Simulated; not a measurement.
# BGeHCl (doublet): correlated methods under varied settings

Aim: run BGeHCl (doublet) at one geometry under a spread of methods and options, and see what each costs and gives.

Method: the settings change from run to run; program: unnamed code, Gaussian basis.

35 further runs of the same task are left out: 24 that didn't finish, 11 set aside as unsound or not needed.

### Step 1. What is computed

The geometry is a PBE0/def2-TZVP stationary point (not a proven minimum) of the parent state, kept for this charge and spin. No spin-orbit coupling is included. The filled d shell of Ge may be among the frozen orbitals whatever the setting's name suggests; the logs give the count.

4 atoms, charge 0, spin multiplicity 2.

Atoms are counted from 1 here; the program's logs count them from 0.

Bond lengths: B1–Ge2 1.909 Å, Ge2–Cl3 2.152 Å, Ge2–H4 1.534 Å. Angles: B1–Ge2–Cl3 123.6°, B1–Ge2–H4 132.5°, Cl3–Ge2–H4 103.9°.

### Step 2. HF/cc-pVDZ

File in.yaml:

```yaml
crystal:
  periodic: [false, false, false]
  atoms:
    - {symbol: B, position_ang: [0.000000, -1.105561, 1.857168]}
    - {symbol: Ge, position_ang: [0.000000, 0.237547, 0.500263]}
    - {symbol: Cl, position_ang: [0.000000, -0.199904, -1.607211]}
    - {symbol: H, position_ang: [0.000000, 1.769935, 0.559060]}
basis:
  gaussian: {orbitals: cc-pVDZ}
magnetization: {spin_polarized: false, initial_magnetization: 1}
hamiltonian: {xc: hf}
output: {orbitals: {seedname: orbitals}}
```

Started as:

```console
$ dft run in.yaml --threads 1 --pin off --events-out ev --progress --plain --max-ram 2393MiB
```

Standard output:

```text
Functional definition: HF
  name "HF"
  cite "Fock, Z. Phys. 61, 126 (1930) doi:10.1007/BF01340294"
  parent pbe
  exchange = exact_x
  correlation = 0
698 factors; integrals over basis functions are off by at most 9.7e-4 eV
mean field evaluation 1: about -69659.2182 eV, gradient 1.4e1 eV
mean field evaluation 2: about -69659.2410 eV, gradient 1.4e1 eV
mean field evaluation 4: about -69660.3144 eV, gradient 2.1e0 eV
mean field evaluation 8: about -69660.3693 eV, gradient 3.0e-1 eV
mean field evaluation 16: about -69658.9136 eV, gradient 1.2e1 eV
mean field evaluation 32: about -69659.9391 eV, gradient 3.0e0 eV
mean field evaluation 64: about -69660.0304 eV, gradient 2.7e0 eV
mean field -69660.37289608 eV, -2559.9714864341 hartree, gradient 3.3e-5 eV, S^2 0.750000; 2 other end points of the search recorded, 0 dependent functions left out
reference -69660.37289608 eV, -2559.9714864341 hartree; 28, 27 occupied and 36, 37 virtual orbitals, 698 factors
Total energy: -69660.37289608 eV, -2559.9714864341 hartree
```

It took 7 s on 1 thread of Intel Xeon at 2.50GHz, shared host.

### Step 3. CCSDT(Q)/B/STO-3G

Edit in.yaml of step 2 so:

```diff
@@ -8,5 +8,5 @@
 basis:
-  gaussian: {orbitals: cc-pVDZ}
-magnetization: {spin_polarized: false, initial_magnetization: 1}
-hamiltonian: {xc: hf}
-output: {orbitals: {seedname: orbitals}}
+  gaussian: {orbitals: STO-3G}
+magnetization: {spin_polarized: true, initial_magnetization: 1}
+hamiltonian: {xc: {name: PBE0}}
+correlation: {method: ccsdt_q_b, electrons: outside_noble_gas}
```

Launched as before.

Standard output, shortened:

```text
Functional definition: PBE0
  name "PBE0"
  cite "Adamo & Barone, J. Chem. Phys. 110, 6158 (1999) doi:10.1063/1.478522"
  cite "Perdew, Burke & Ernzerhof, Phys. Rev. Lett. 77, 3865 (1996) doi:10.1103/PhysRevLett.77.3865"
  parent pbe
[...]
505 factors; integrals over basis functions are off by at most 4.2e-8 eV
[...]
mean field -68921.91301575 eV, -2532.8335863782 hartree, gradient 1.9e-6 eV, S^2 0.887345; 12 other end points of the search recorded, 0 dependent functions left out
20 core orbitals not correlated, not the lowest: weight in the atoms' cores, before any rotation towards them, 0.888 or more for the frozen orbitals, at most 0.054 for the correlated occupied ones
reference -68874.40079005 eV, -2531.0875442888 hartree; 8, 7 occupied and 5, 6 virtual orbitals, 505 factors
second order -1.90121202 eV of doubles, -0.18021106 eV of singles
cycle   1  -2.43939707 eV  change   -3.5e-1 eV  update   8.5e-2
[...]
cycle  24  -2.93618482 eV  change   -1.0e-6 eV  update   1.1e-6
perturbative correction -0.00547171 eV, -0.0002010817 hartree
Total energy: -68877.34244659 eV, -2531.1956481725 hartree
```

It took 33 s on 1 thread of Intel Xeon at 2.50GHz, shared host.

From the report: ⟨S²⟩ of the determinant 0.887 (pure doublet: 0.75); correlation -2.9417 eV; T1 0.019; largest double amplitude 0.26. The orbitals are Kohn-Sham ones, so correlation energy and T1 don't compare with those on Hartree-Fock orbitals.

### Step 4. CCSD(T) on ROHF/cc-pVDZ

File in.yaml:

```yaml
crystal:
  periodic: [false, false, false]
  atoms:
    - {symbol: B, position_ang: [0.000000, -1.105561, 1.857168]}
    - {symbol: Ge, position_ang: [0.000000, 0.237547, 0.500263]}
    - {symbol: Cl, position_ang: [0.000000, -0.199904, -1.607211]}
    - {symbol: H, position_ang: [0.000000, 1.769935, 0.559060]}
basis:
  gaussian: {orbitals: cc-pVDZ, fitting: {mean_field: def2-universal-jkfit}}
magnetization: {spin_polarized: false, initial_magnetization: 1}
correlation: {method: ccsd_t, electrons: valence}
accuracy: high
```

Same command.

Standard output, shortened:

```text
Functional definition: HF
  name "HF"
  cite "Fock, Z. Phys. 61, 126 (1930) doi:10.1007/BF01340294"
  parent pbe
[...]
487 factors; integrals over basis functions are off by at most 3.6e-1 eV
[...]
mean field -69660.37084930 eV, -2559.9714112166 hartree, gradient 1.7e-8 eV, S^2 0.750000; 8 other end points of the search recorded, 0 dependent functions left out
[...]
determinant -69660.37084930 eV, -2559.9714112166 hartree, with singles and doubles -69669.42970649 eV, -2560.3043180779 hartree
determinant -69660.18652519 eV, -2559.9646374303 hartree, with singles and doubles -69669.19975225 eV, -2560.2958674155 hartree
determinant -69658.82582191 eV, -2559.9146325071 hartree, with singles and doubles -69667.90271551 eV, -2560.2482021946 hartree
determinant -69657.58008095 eV, -2559.8688523714 hartree, with singles and doubles -69666.43667628 eV, -2560.1943262466 hartree
determinant -69660.37084930 eV, -2559.9714112166 hartree, with singles and doubles -69669.43075246 eV, -2560.3043565167 hartree
determinant -69660.18652519 eV, -2559.9646374303 hartree, with singles and doubles -69669.20188561 eV, -2560.2959458151 hartree
unrestricted determinant -69660.88249797 eV, -2559.9902139584 hartree, S^2 1.4750
15 core orbitals not correlated: weight in the atoms' cores, before any rotation towards them, 1.000 or more for the frozen orbitals, at most 0.000 for the correlated occupied ones
reference -69660.37084930 eV, -2559.9714112166 hartree; 13, 12 occupied and 36, 37 virtual orbitals, 487 factors
second order -7.77912532 eV of doubles, -0.03957665 eV of singles
cycle   1  -9.05990499 eV  change   -1.8e-6 eV  update   5.2e-6
[...]
cycle  21  -9.05990397 eV  change   -1.7e-9 eV  update   2.2e-9
perturbative correction -0.29780389 eV, -0.0109440912 hartree
Total energy: -69669.72855716 eV, -2560.3153006376 hartree
```

Run time: 79 s. Hardware: 1 thread of Intel Xeon at 2.50GHz, shared host.

From the report: correlation -9.3577 eV; T1 0.016; largest double amplitude 0.11.

### Step 5. CCSD(T) on UHF/cc-pVDZ

Edit in.yaml of step 4 so:

```diff
@@ -8,5 +8,5 @@
 basis:
-  gaussian: {orbitals: cc-pVDZ, fitting: {mean_field: def2-universal-jkfit}}
-magnetization: {spin_polarized: false, initial_magnetization: 1}
+  gaussian: {orbitals: cc-pVDZ}
+magnetization: {spin_polarized: true, initial_magnetization: 1}
 correlation: {method: ccsd_t, electrons: valence}
-accuracy: high
+scf: {lower_state_search: off}
```

Same command.

Standard output, shortened:

```text
Functional definition: HF
  name "HF"
  cite "Fock, Z. Phys. 61, 126 (1930) doi:10.1007/BF01340294"
  parent pbe
[...]
698 factors; integrals over basis functions are off by at most 9.7e-4 eV
[...]
mean field -69660.88464367 eV, -2559.9902928112 hartree, gradient 3.5e-6 eV, S^2 1.475033; 0 other end points of the search recorded, 0 dependent functions left out
15 core orbitals not correlated: weight in the atoms' cores, before any rotation towards them, 1.000 or more for the frozen orbitals, at most 0.000 for the correlated occupied ones
reference -69660.88464367 eV, -2559.9902928112 hartree; 13, 12 occupied and 36, 37 virtual orbitals, 698 factors
second order -7.31864154 eV of doubles, -0.00000000 eV of singles
cycle   1  -8.02645688 eV  change   -7.1e-1 eV  update   8.6e-2
[...]
cycle  20  -8.53236754 eV  change    3.7e-6 eV  update   2.6e-5
perturbative correction -0.28674599 eV, -0.0105377208 hartree
Total energy: -69669.70375720 eV, -2560.3143892559 hartree
Checks for a lower state left out: stability, starts, cluster_reference, orbital_swaps, neighbouring_geometries, increment
```

Run time: 14 s. Hardware: 1 thread of Intel Xeon at 2.50GHz, shared host.

From the report: ⟨S²⟩ of the determinant 1.475 (pure doublet: 0.75); correlation -8.8191 eV; T1 0.050; largest double amplitude 0.08. The determinant is far from a pure spin state, so its energy mixes those of several spin states (harmless only where they are near-degenerate, as at dissociation).

### Step 6. The runs in one table

```
                               level         correlated  functions  energy (eV)  time
                          HF/cc-pVDZ                            64  -69660.3729   7 s
CCSDT(Q)/B/STO-3G (on PBE0 orbitals)  outside noble gas         33  -68877.3424  33 s
             CCSD(T) on ROHF/cc-pVDZ            valence         64  -69669.7286  79 s
              CCSD(T) on UHF/cc-pVDZ            valence         64  -69669.7038  14 s
```

### Step 7. Outcome

```
quantity                          value
    runs                              4
quickest                HF/cc-pVDZ, 7 s
 slowest  CCSD(T) on ROHF/cc-pVDZ, 79 s
```

Total energies in different bases, with other cores or another treatment of relativity can't be set against each other. CCSD(T) on ROHF/cc-pVDZ took 11 times as long as HF/cc-pVDZ; the jobs differ in more than the method.
